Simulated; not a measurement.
# GdO: the effect of fixed moment

Crystal: GdO.

```
Gd O
1.0
     0.00000    2.70000    2.70000
     2.70000    0.00000    2.70000
     2.70000    2.70000    0.00000
Gd O
1 1
Cartesian
  0.0000 0.0000 0.0000
  4.0500 4.0500 4.0500
```

Alike in all runs:

* Program: an electronic-structure code
* Task: single point
* Functional: PBE
* Potentials or basis: built-in PAW
* Cutoff: 420 eV (not typed: the program's choice for these potentials)
* k mesh: 7 × 7 × 7
* Occupations: fermi-dirac, width 0.05 eV

Q: One run gave: energy over the lowest run 13582.2 meV/atom; pressure 54.6 GPa. Which fixed moment did it use?
A. 14
B. 10.5
C. 0
D. 3.5
E. 1.8

A: A.

```csv
fixed moment,spin,starting moments,energy over the lowest run (meV/atom),pressure (GPa)
0,"collinear spin, program default start",-,3531.4,-4.5
1.8,"collinear spin, ferromagnetic start","[1.8, 0.0] μB",2629.5,-1.8
3.5,"collinear spin, ferromagnetic start","[3.5, 0.0] μB",1854.7,-1.8
5.2,"collinear spin, ferromagnetic start","[5.2, 0.0] μB",681.6,-2.3
7,"collinear spin, ferromagnetic start","[7.0, 0.0] μB",0.0,-0.8
8.8,"collinear spin, ferromagnetic start","[8.8, 0.0] μB",1078.0,3.9
10.5,"collinear spin, ferromagnetic start","[10.5, 0.0] μB",3918.3,16.2
14,"collinear spin, ferromagnetic start","[14.0, 0.0] μB",13582.2,54.6
```

Caveats: the total moment is fixed, so each spin has its own Fermi level; the thresholds are loose for stress; a cell with one magnetic atom can't hold antiferromagnetic order, which such compounds often take (some runs); the pressure on the cell as given is tens of GPa (some runs).

Timing: 8 timed runs behind this (PBE single point; inputs of 2 atoms) took 2.5 to 5.7 s of wall time each (median 2.9 s), on 2 threads of Arm Neoverse V1. Launch command: `dft run input.yaml --threads 2 --pin off --max-ram 5632MiB --backend cpu --events-out ev --progress --plain --runs-dir out`. The hosts were shared with other jobs. The program was a development build.
